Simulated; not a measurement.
# CH7BOSi: single points with varied inputs, part 2 of 2

Gaussian basis; the settings change from run to run. The steps go on from the part before.

## Step 8: wB97M-V/6-31++G**

in.yaml reads:

```yaml
crystal:
  periodic: [false, false, false]
  atoms:
    - {symbol: B, position_ang: [-0.998011, 1.877448, -0.286500]}
    - {symbol: C, position_ang: [-0.120384, 0.611724, -0.435345]}
    - {symbol: O, position_ang: [-0.189461, -0.305374, 0.639130]}
    - {symbol: Si, position_ang: [0.681063, -1.699227, 0.646046]}
    - {symbol: H, position_ang: [-0.965461, 2.677740, -1.176225]}
    - {symbol: H, position_ang: [-1.686259, 2.064304, 0.670733]}
    - {symbol: H, position_ang: [-0.397885, 0.127405, -1.390564]}
    - {symbol: H, position_ang: [0.919776, 0.947671, -0.605921]}
    - {symbol: H, position_ang: [0.360724, -2.394028, 1.913542]}
    - {symbol: H, position_ang: [2.141279, -1.410544, 0.566259]}
    - {symbol: H, position_ang: [0.320120, -2.554019, -0.520553]}
basis:
  gaussian: {orbitals: "6-31++G**"}
hamiltonian: {xc: {name: wB97M-V}}
output: {forces: true}
```

Command:

```console
> dft run in.yaml --threads 2 --pin off --events-out ev --progress --plain --max-ram 4352MiB
```

Standard output:

```text
Functional definition: wB97M-V
  name "wB97M-V"
  cite "Mardirossian & Head-Gordon, J. Chem. Phys. 144, 214110 (2016) doi:10.1063/1.4952647"
  cite "Becke, J. Chem. Phys. 107, 8554 (1997) doi:10.1063/1.475007"
  cite "Vydrov & Van Voorhis, J. Chem. Phys. 133, 244103 (2010) doi:10.1063/1.3521275"
  # Of w^i u^j: cxij and so on, Table III.
  parameter omega = 0.3/bohr
  parameter cx = 0.15
  parameter cx01 = 1.007
  parameter cx10 = 0.259
  parameter css00 = 0.443
  parameter css04 = -1.437
  parameter css10 = -4.535
  parameter css20 = -3.390
  parameter css43 = 4.278
  parameter cos00 = 1.000
  parameter cos10 = 1.358
  parameter cos20 = 2.924
  parameter cos21 = -8.812
  parameter cos60 = -1.390
  parameter cos61 = 9.142
  parameter b = 6.0
  parameter c = 0.01
  gx(w, u) = 1 - cx + cx01*u + cx10*w
  gss(w, u) = css00 + css04*u^4 + css10*w + css20*w^2 + css43*w^4*u^3
  gos(w, u) = cos00 + cos10*w + (cos20 + cos21*u)*w^2 + (cos60 + cos61*u)*w^6
  exchange = spin_sum(e_x_unif_sr(omega)*gx(b97_w, b97_u_x)) + cx*exact_x_sr(omega) + exact_x_lr(omega)
  correlation = spin_sum(e_c_pw_mod_same_spin*gss(b97_w, b97_u_same))
      + integral(e_c_pw_mod_opposite_spin*gos(b97_w_opposite, b97_u_opposite)) + vv10(b, c)
1087 factors; integrals over basis functions are off by at most 1.6e-3 eV
322 factors; integrals over basis functions are off by at most 2.0e-5 eV
mean field evaluation 1: about -11744.6564 eV, gradient 4.5e1 eV
mean field evaluation 2: about -11744.4123 eV, gradient 5.0e1 eV
mean field evaluation 4: about -11748.8421 eV, gradient 2.0e0 eV
mean field evaluation 8: about -11748.9636 eV, gradient 8.4e-2 eV
mean field evaluation 16: about -11748.9636 eV, gradient 6.7e-5 eV
mean field -11748.96361640 eV, -431.7664491690 hartree, gradient 6.7e-5 eV, S^2 0.000000; 0 other end points of the search recorded, 0 dependent functions left out
the calculation of the forces begins
reference -11748.96373744 eV, -431.7664536174 hartree; 20, 20 occupied and 102, 102 virtual orbitals, 1087 factors
Total energy: -11748.96373744 eV, -431.7664536174 hartree
Atom 0 at    -0.998011     1.877448    -0.286500 Å, force    -0.155511     0.198991     0.054323 eV/Å
Atom 1 at    -0.120384     0.611724    -0.435345 Å, force     0.139586     0.076002    -0.316334 eV/Å
Atom 2 at    -0.189461    -0.305374     0.639130 Å, force    -0.385502     0.372497     0.254457 eV/Å
Atom 3 at     0.681063    -1.699227     0.646046 Å, force     0.376427    -0.666423     0.069219 eV/Å
Atom 4 at    -0.965461     2.677740    -1.176225 Å, force    -0.000295    -0.040616     0.042185 eV/Å
Atom 5 at    -1.686259     2.064304     0.670733 Å, force     0.042315    -0.017370    -0.052900 eV/Å
Atom 6 at    -0.397885     0.127405    -1.390564 Å, force    -0.035919    -0.029548    -0.027533 eV/Å
Atom 7 at     0.919776     0.947671    -0.605921 Å, force     0.045471     0.021998     0.020937 eV/Å
Atom 8 at     0.360724    -2.394028     1.913542 Å, force     0.024561     0.037825    -0.081067 eV/Å
Atom 9 at     2.141279    -1.410544     0.566259 Å, force    -0.068464    -0.003725    -0.007175 eV/Å
Atom 10 at     0.320120    -2.554019    -0.520553 Å, force     0.017331     0.050368     0.043887 eV/Å
Dipole moment:     0.133636     0.013176    -0.237189 e Å
```

Wall time 7 s (2 threads of Intel Xeon Platinum 8488C, shared host); peak memory 0.36 GiB.

Largest force 0.769 eV/Å, dipole 1.31 D.

## Step 9: PBEsol/aug-cc-pVDZ

This run has finite nuclei, D3(BJ) dispersion, high accuracy.

Changes to in.yaml since step 8:

```diff
@@ -15,4 +15,4 @@
 basis:
-  gaussian: {orbitals: "6-31++G**"}
-hamiltonian: {xc: {name: wB97M-V}}
-output: {forces: true}
+  gaussian: {orbitals: aug-cc-pVDZ, nuclear_model: gaussian}
+hamiltonian: {xc: {name: PBEsol}, dispersion: d3bj}
+accuracy: high
```

Same command.

Standard output:

```text
Functional definition: PBEsol
  name "PBEsol"
  cite "Perdew et al., Phys. Rev. Lett. 100, 136406 (2008) doi:10.1103/PhysRevLett.100.136406"
  cite "Perdew, Burke & Ernzerhof, Phys. Rev. Lett. 77, 3865 (1996) doi:10.1103/PhysRevLett.77.3865"
  parent pbesol
  exchange = pbesol_x
  correlation = pbesol_c
3186 factors; integrals over basis functions are off by at most 3.6e-9 eV
mean field evaluation 1: about -11703.0223 eV, gradient 6.2e1 eV
mean field evaluation 2: about -11661.2897 eV, gradient 1.5e2 eV
mean field evaluation 4: about -11711.7270 eV, gradient 1.4e1 eV
mean field evaluation 8: about -11712.1073 eV, gradient 5.6e-1 eV
mean field evaluation 16: about -11712.1082 eV, gradient 3.0e-5 eV
mean field -11712.10817553 eV, -430.4120366987 hartree, gradient 3.8e-8 eV, S^2 0.000000; 0 other end points of the search recorded, 0 dependent functions left out
reference -11712.10818877 eV, -430.4120371851 hartree; 20, 20 occupied and 139, 139 virtual orbitals, 3186 factors
Total energy: -11712.18265836 eV, -430.4147738923 hartree
```

Wall time 8 s (2 threads of Intel Xeon Platinum 8488C, shared host); peak memory 0.69 GiB.

## Step 10: PBE-QIDH/def2-TZVPD

Set apart from the defaults: charge +1, multiplicity 2, a grid of angular degree 11.

Changes to in.yaml since step 9:

```diff
@@ -15,4 +15,5 @@
 basis:
-  gaussian: {orbitals: aug-cc-pVDZ, nuclear_model: gaussian}
-hamiltonian: {xc: {name: PBEsol}, dispersion: d3bj}
-accuracy: high
+  gaussian: {orbitals: def2-TZVPD, final_grid: {core_spheres: 5, valence_spheres: 4, degree: 11}}
+total_charge: 1
+magnetization: {spin_polarized: true, initial_magnetization: 1}
+hamiltonian: {xc: {name: PBE-QIDH}}
```

Same command.

Standard output:

```text
Functional definition: PBE-QIDH
  name "PBE-QIDH"
  cite "Brémond, Sancho-García, Pérez-Jiménez & Adamo, J. Chem. Phys. 141, 031101 (2014) doi:10.1063/1.4890314"
  cite "Perdew, Burke & Ernzerhof, Phys. Rev. Lett. 77, 3865 (1996) doi:10.1103/PhysRevLett.77.3865"
  parameter a = 3^(-1/3)
  parameter c = 1/3
  exchange = (1 - a)*pbe_x + a*exact_x
  correlation = (1 - c)*pbe_c + c*(mp2_os + mp2_ss)
1509 factors; integrals over basis functions are off by at most 9.6e-4 eV
mean field evaluation 1: about -11715.2425 eV, gradient 4.7e1 eV
mean field evaluation 2: about -11715.2909 eV, gradient 4.7e1 eV
mean field evaluation 4: about -11725.1639 eV, gradient 5.6e0 eV
mean field evaluation 8: about -11725.9130 eV, gradient 7.2e-1 eV
mean field evaluation 16: about -11725.9510 eV, gradient 3.9e-2 eV
mean field evaluation 32: about -11725.9510 eV, gradient 9.8e-6 eV
mean field -11725.95104982 eV, -430.9207529458 hartree, gradient 9.8e-6 eV, S^2 0.763165; 4 other end points of the search recorded, 0 dependent functions left out
8 core orbitals not correlated: weight in the atoms' cores, before any rotation towards them, 1.000 or more for the frozen orbitals, at most 0.000 for the correlated occupied ones
reference -11725.95105720 eV, -430.9207532168 hartree; 12, 11 occupied and 200, 201 virtual orbitals, 1509 factors
second order -17.54622680 eV of doubles, -0.00000000 eV of singles
Total energy: -11731.79979946 eV, -431.1356905307 hartree
```

Run time: 16 s. Hardware: 2 threads of Intel Xeon Platinum 8488C, shared host; peak memory 0.87 GiB.

⟨S²⟩ 0.763.

## Step 11: All runs side by side

| level | charge | multiplicity | geometry | functions | energy (eV) | time |
| --- | --- | --- | --- | --- | --- | --- |
| r2SCAN50/6-31G* | 0 | 1 | relaxed | 78 | -11747.288 | 1.1 s |
| BCCD(T)/def2-SVPD | 0 | 1 | shaken | 143 | -11721.334 | 17 s |
| wB97/aug-pcseg-2 | 0 | 1 | shaken | 349 | -11750.424 | 16 s |
| LC-wPBE/cc-pVTZ | 0 | 1 | shaken | 222 | -11746.999 | 4.4 s |
| wPBEh/pcseg-2 | 0 | 1 | relaxed | 222 | -11746.482 | 22 s |
| HSE06/def2-SVPD | 0 | 1 | relaxed | 143 | -11738.276 | 1.9 s |
| wB97M-V/6-31++G** | 0 | 1 | relaxed | 122 | -11748.964 | 7 s |
| PBEsol/aug-cc-pVDZ | 0 | 1 | relaxed | 159 | -11712.183 | 8 s |
| PBE-QIDH/def2-TZVPD | 1 | 2 | relaxed | 220 | -11731.800 | 16 s |

## Step 12: Results

This closing draws on all 2 parts.

```
                                         quantity                   value
                                             runs                       9
                                         quickest  r2SCAN50/6-31G*, 1.1 s
                                          slowest     wPBEh/pcseg-2, 22 s
spread of total energies, same state and geometry                 36.8 eV
                  dipole, same state and geometry          1.19 to 1.31 D
```

In words: wPBEh/pcseg-2 took 19 times as long as r2SCAN50/6-31G*. The jobs differ in tasks and options as well as level. The totals spread over 37 eV; they can't be compared across methods or bases. At the PBE0-D4/def2-TZVP geometry and in the same state, runs without warnings or point charges leave forces up to 0.77 eV/Å (wB97M-V/6-31++G**), against 17.4 eV/Å where the atoms were moved.
